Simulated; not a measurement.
Set up this calculation, as the native input.

```
Task                : single point
Functional          : PBEsol
Potentials or basis : built-in PAW
Cutoff              : 420 eV (not typed: the program's choice for these potentials)
k mesh              : 8 × 8 × 8
Occupations         : fermi-dirac, width 0.05 eV
Spin                : collinear spin, ferromagnetic start
Starting moments    : [0.5, 0.5, 0.5, 0.0, 0.0] μB
Fixed moment        : 1.5 μB
```

The system is YbGe2Ru2.

```
Yb Ru Ge
1.0
    -2.10150    2.10150    4.88150
     2.10150   -2.10150    4.88150
     2.10150    2.10150   -4.88150
Yb Ru Ge
1 2 2
Direct
  0.00000 0.00000 0.00000
  0.25000 0.75000 0.50000
  0.75000 0.25000 0.50000
  0.62500 0.62500 0.00000
  0.37500 0.37500 0.00000
```

These files were run (other wordings do the same):

input.yaml

```yaml
crystal:
  lattice:
    - [-2.1015, 2.1015, 4.8815]
    - [2.1015, -2.1015, 4.8815]
    - [2.1015, 2.1015, -4.8815]
  atoms:
    - { symbol: Yb, position: [0.0, 0.0, 0.0], spin: 0.5 }
    - { symbol: Ru, position: [0.25, 0.75, 0.5], spin: 0.5 }
    - { symbol: Ru, position: [0.75, 0.25, 0.5], spin: 0.5 }
    - { symbol: Ge, position: [0.625, 0.625, 0.0] }
    - { symbol: Ge, position: [0.375, 0.375, 0.0] }
hamiltonian:
  xc: pbesol
  pseudopotentials: { kind: paw }
magnetization:
  spin_polarized: true
  initial_magnetization: 1.5
  spin_locking: { lock_magnetization: hard }
kpoints:
  mp_grid: { grid: [8, 8, 8] }
scf:
  occupations: { method: fermi_dirac, width: 0.05 }
  lower_state_search: "off"
output:
  forces: true
  stress: true
  eigenvalues: true
```

Potentials or basis: built-in PAW.

Launch:

```sh
$ dft run input.yaml --threads 2 --pin off --max-ram 5632MiB --backend cpu --events-out ev --progress --plain --runs-dir out
```

Results of the run:

* Pressure: 0.0 GPa
* Largest force: 0.562 eV/Å
* Net moment: 1.50 μB per cell
* Absolute moment: 1.50 μB per cell
* Site moments: Yb +0.43; Ru +0.36; Ge +0.02 μB

Caveat: spin-orbit coupling is left out, which moves the levels of the heavy elements; the cell's inner coordinates are idealised or old, which leaves forces on the atoms; the total moment is fixed, so each spin has its own Fermi level; without U or exact exchange the f levels are misplaced, which can close gaps and shift moments and volumes; the PAW data sets come from PBE, with cores solved anew for the run's functional, which leaves a small shift of forces and pressure; the thresholds are loose for stress.

Wall time 37 s on 2 threads of Arm Neoverse V1 (shared host), peak memory 0.68 GiB.
